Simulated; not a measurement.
# C₄H₈Si: a spread of methods and bases, part 2 of 2

Gaussian basis; the settings change from run to run. The steps go on from the part before.

### 9 rPW86-PBE/cc-pVTZ-DK

Options: coordinates scaled by 1.12, a point charge of 0.50 e beside it, D3(BJ) dispersion.

in.yaml reads:

```yaml
crystal:
  periodic: [false, false, false]
  atoms:
    - {symbol: C, position_ang: [-3.022540, 0.371944, 0.657616]}
    - {symbol: C, position_ang: [-1.410936, 0.484481, 0.484785]}
    - {symbol: C, position_ang: [-0.074483, 0.592766, 0.349982]}
    - {symbol: C, position_ang: [1.532995, 0.654326, 0.148869]}
    - {symbol: Si, position_ang: [2.212978, -1.045440, -0.913952]}
    - {symbol: H, position_ang: [-3.585759, 1.340144, 0.163657]}
    - {symbol: H, position_ang: [-3.334513, 0.321566, 1.840301]}
    - {symbol: H, position_ang: [-3.457785, -0.633785, 0.111942]}
    - {symbol: H, position_ang: [1.859976, 1.662047, -0.469465]}
    - {symbol: H, position_ang: [2.109580, 0.698796, 1.230686]}
    - {symbol: H, position_ang: [1.490866, -1.099156, -2.410949]}
    - {symbol: H, position_ang: [1.835590, -2.426335, -0.067760]}
    - {symbol: H, position_ang: [3.866878, -0.960445, -1.109133]}
basis:
  gaussian: {orbitals: cc-pVTZ-DK, point_charges: [{charge: 0.50, position_ang: [6.774, -0.657, -0.147]}]}
hamiltonian: {xc: {name: rPW86-PBE}, dispersion: d3bj}
output: {forces: true}
```

Run with:

```console
> dft run in.yaml --threads 4 --pin off --events-out ev --progress --plain --max-ram 10444MiB
```

Standard output:

```text
Functional definition: rPW86-PBE
  name "rPW86-PBE"
  cite "Murray, Lee & Langreth, J. Chem. Theory Comput. 5, 2754 (2009) doi:10.1021/ct900365q"
  cite "Perdew, Burke & Ernzerhof, Phys. Rev. Lett. 77, 3865 (1996) doi:10.1103/PhysRevLett.77.3865"
  parent pbe
  exchange = rpw86_x
  correlation = pbe_c
1409 factors; their error is unknown
mean field evaluation 1: about -12179.6484 eV, gradient 6.1e1 eV
mean field evaluation 2: about -12157.6421 eV, gradient 1.0e2 eV
mean field evaluation 4: about -12188.9892 eV, gradient 1.6e1 eV
mean field evaluation 8: about -12189.6162 eV, gradient 3.3e-1 eV
mean field evaluation 16: about -12189.5674 eV, gradient 1.2e-3 eV
mean field -12189.56743592 eV, -447.9583408845 hartree, gradient 8.6e-6 eV, S^2 0.000000; 0 other end points of the search recorded, 0 dependent functions left out
the calculation of the forces begins
reference -12189.56758103 eV, -447.9583462170 hartree; 23, 23 occupied and 243, 243 virtual orbitals, 1409 factors
Total energy: -12189.81184999 eV, -447.9673229359 hartree
Relativity: scalar
Atom 0 at    -3.022540     0.371944     0.657616 Å, force     0.086901     0.050599     0.016613 eV/Å
Atom 1 at    -1.410936     0.484481     0.484785 Å, force     5.363337     0.391199    -0.563813 eV/Å
Atom 2 at    -0.074483     0.592766     0.349982 Å, force    -5.224929    -0.547506     0.463463 eV/Å
Atom 3 at     1.532995     0.654326     0.148869 Å, force    -0.606498     0.703275     0.480153 eV/Å
Atom 4 at     2.212978    -1.045440    -0.913952 Å, force    -0.532077     0.022992     0.048447 eV/Å
Atom 5 at    -3.585759     1.340144     0.163657 Å, force     1.519568    -2.316659     1.166687 eV/Å
Atom 6 at    -3.334513     0.321566     1.840301 Å, force     0.915482     0.130234    -2.859443 eV/Å
Atom 7 at    -3.457785    -0.633785     0.111942 Å, force     1.224325     2.426192     1.289596 eV/Å
Atom 8 at     1.859976     1.662047    -0.469465 Å, force    -0.920472    -2.407070     1.448589 eV/Å
Atom 9 at     2.109580     0.698796     1.230686 Å, force    -1.510292    -0.139650    -2.525756 eV/Å
Atom 10 at     1.490866    -1.099156    -2.410949 Å, force     0.951940     0.079055     1.825215 eV/Å
Atom 11 at     1.835590    -2.426335    -0.067760 Å, force     0.525818     1.686742    -1.016793 eV/Å
Atom 12 at     3.866878    -0.960445    -1.109133 Å, force    -1.744109    -0.067070     0.249595 eV/Å
Dipole moment:    -0.377219     0.064022     0.053339 e Å
```

Run time: 5.5 s. Hardware: 4 threads of Arm Neoverse V1, shared host; peak memory 0.38 GiB.

Largest force 5.407 eV/Å, dipole 1.86 D.

### 10 B2GP-PLYP/6-31++G**

Set apart from the defaults: the search for lower states set to full.

in.yaml reads:

```yaml
crystal:
  periodic: [false, false, false]
  atoms:
    - {symbol: C, position_ang: [-2.698696, 0.332093, 0.587157]}
    - {symbol: C, position_ang: [-1.259764, 0.432572, 0.432843]}
    - {symbol: C, position_ang: [-0.066503, 0.529255, 0.312484]}
    - {symbol: C, position_ang: [1.368745, 0.584220, 0.132919]}
    - {symbol: Si, position_ang: [1.975873, -0.933428, -0.816028]}
    - {symbol: H, position_ang: [-3.201571, 1.196557, 0.146122]}
    - {symbol: H, position_ang: [-2.977243, 0.287113, 1.643126]}
    - {symbol: H, position_ang: [-3.087308, -0.565879, 0.099948]}
    - {symbol: H, position_ang: [1.660692, 1.483970, -0.419165]}
    - {symbol: H, position_ang: [1.883554, 0.623925, 1.098827]}
    - {symbol: H, position_ang: [1.331130, -0.981389, -2.152633]}
    - {symbol: H, position_ang: [1.638920, -2.166371, -0.060500]}
    - {symbol: H, position_ang: [3.452570, -0.857540, -0.990298]}
basis:
  gaussian: {orbitals: "6-31++G**"}
hamiltonian: {xc: {name: B2GP-PLYP}}
scf: {lower_state_search: full}
output: {forces: true}
```

Launched as before.

Standard output:

```text
Functional definition: B2GP-PLYP
  name "B2GP-PLYP"
  cite "Karton, Tarnopolsky, Lamère, Schatz & Martin, J. Phys. Chem. A 112, 12868 (2008) doi:10.1021/jp801805p"
  cite "Becke, Phys. Rev. A 38, 3098 (1988) doi:10.1103/PhysRevA.38.3098"
  cite "Lee, Yang & Parr, Phys. Rev. B 37, 785 (1988) doi:10.1103/PhysRevB.37.785"
  parameter a = 0.65
  parameter c = 0.36
  exchange = (1 - a)*b88_x + a*exact_x
  correlation = (1 - c)*lyp_c + c*(mp2_os + mp2_ss)
1318 factors; integrals over basis functions are off by at most 1.7e-3 eV
mean field evaluation 1: about -12130.9071 eV, gradient 4.5e1 eV
mean field evaluation 2: about -12131.0261 eV, gradient 4.4e1 eV
mean field evaluation 4: about -12136.1728 eV, gradient 3.0e0 eV
mean field evaluation 8: about -12136.2074 eV, gradient 3.6e-1 eV
mean field evaluation 16: about -12136.2077 eV, gradient 4.4e-5 eV
mean field -12136.20774710 eV, -445.9974084888 hartree, gradient 9.4e-7 eV, S^2 0.000000; 0 other end points of the search recorded, 1 dependent functions left out
9 core orbitals not correlated: weight in the atoms' cores, before any rotation towards them, 1.000 or more for the frozen orbitals, at most 0.000 for the correlated occupied ones
reference -12136.20794696 eV, -445.9974158336 hartree; 14, 14 occupied and 123, 123 virtual orbitals, 1318 factors
second order -20.34269857 eV of doubles, -0.00000000 eV of singles
the calculation of the forces begins
Total energy: -12143.53131845 eV, -446.2665447717 hartree
Atom 0 at    -2.698696     0.332093     0.587157 Å, force    -0.475823    -0.020772     0.058592 eV/Å
Atom 1 at    -1.259764     0.432572     0.432843 Å, force    -0.892956    -0.099049     0.074617 eV/Å
Atom 2 at    -0.066503     0.529255     0.312484 Å, force     0.886502     0.158717    -0.040148 eV/Å
Atom 3 at     1.368745     0.584220     0.132919 Å, force     0.406294     0.110217     0.002807 eV/Å
Atom 4 at     1.975873    -0.933428    -0.816028 Å, force     0.144864    -0.258542    -0.167748 eV/Å
Atom 5 at    -3.201571     1.196557     0.146122 Å, force     0.030046    -0.071151     0.036368 eV/Å
Atom 6 at    -2.977243     0.287113     1.643126 Å, force     0.011725     0.002383    -0.084422 eV/Å
Atom 7 at    -3.087308    -0.565879     0.099948 Å, force     0.022295     0.071820     0.040168 eV/Å
Atom 8 at     1.660692     1.483970    -0.419165 Å, force    -0.031728    -0.042819     0.052550 eV/Å
Atom 9 at     1.883554     0.623925     1.098827 Å, force    -0.047507     0.018092    -0.054962 eV/Å
Atom 10 at     1.331130    -0.981389    -2.152633 Å, force     0.071668     0.004186     0.150313 eV/Å
Atom 11 at     1.638920    -2.166371    -0.060500 Å, force     0.036898     0.137893    -0.085828 eV/Å
Atom 12 at     3.452570    -0.857540    -0.990298 Å, force    -0.162278    -0.010974     0.017693 eV/Å
Dipole moment:    -0.052818     0.059518     0.041582 e Å
```

It took 7.5 s on 4 threads of Arm Neoverse V1, shared host; peak memory 0.53 GiB.

Largest force 0.902 eV/Å, dipole 0.43 D.

### 11 The runs in one table

```csv
level,charge,multiplicity,geometry,functions,energy (eV),time
HSE06/ANO-RCC-VTZP,0,1,relaxed,266,-12165.515,6.5 s
B97/pcseg-2,1,2,relaxed,266,-12144.989,18 s
PBE/def2-mTZVPP,0,1,scaled,143,-12145.407,3.8 s
B3LYP/aug-pcseg-2,0,1,scaled,418,-12153.994,1.8 min
PBEsol/cc-pVDZ,0,1,relaxed,114,-12110.591,0.9 s
BHLYP/6-31G,1,2,relaxed,65,-12140.169,1.2 s
r2SCAN/def2-TZVPP,0,1,shaken,278,-12149.718,2.9 s
rPW86-PBE/cc-pVTZ-DK,0,1,"scaled, point charge",266,-12189.812,5.5 s
B2GP-PLYP/6-31++G**,0,1,relaxed,146,-12143.531,7.5 s
```

### 12 What came out

This closing draws on all 2 parts.

| quantity | value |
| --- | --- |
| runs | 9 |
| quickest | PBEsol/cc-pVDZ, 0.9 s |
| slowest | B3LYP/aug-pcseg-2, 1.8 min |
| spread of total energies, same state and geometry | 54.9 eV |
| dipole, same state and geometry | 0.43 to 0.63 D |

**Reading.** Run time spans a factor of 118, from PBEsol/cc-pVDZ to B3LYP/aug-pcseg-2. The jobs differ in tasks and options as well as level. The totals spread over 55 eV; they can't be compared across methods or bases. Some of these runs are scalar-relativistic and others not, which shifts the totals of all-electron atoms past neon by eV; core potentials, where a basis has them, take the core out of the total altogether. At the PBE0-D4/def2-TZVP geometry and in the same state, runs without warnings or point charges leave forces up to 2.33 eV/Å (PBEsol/cc-pVDZ), against 15.3 eV/Å where the atoms were moved.
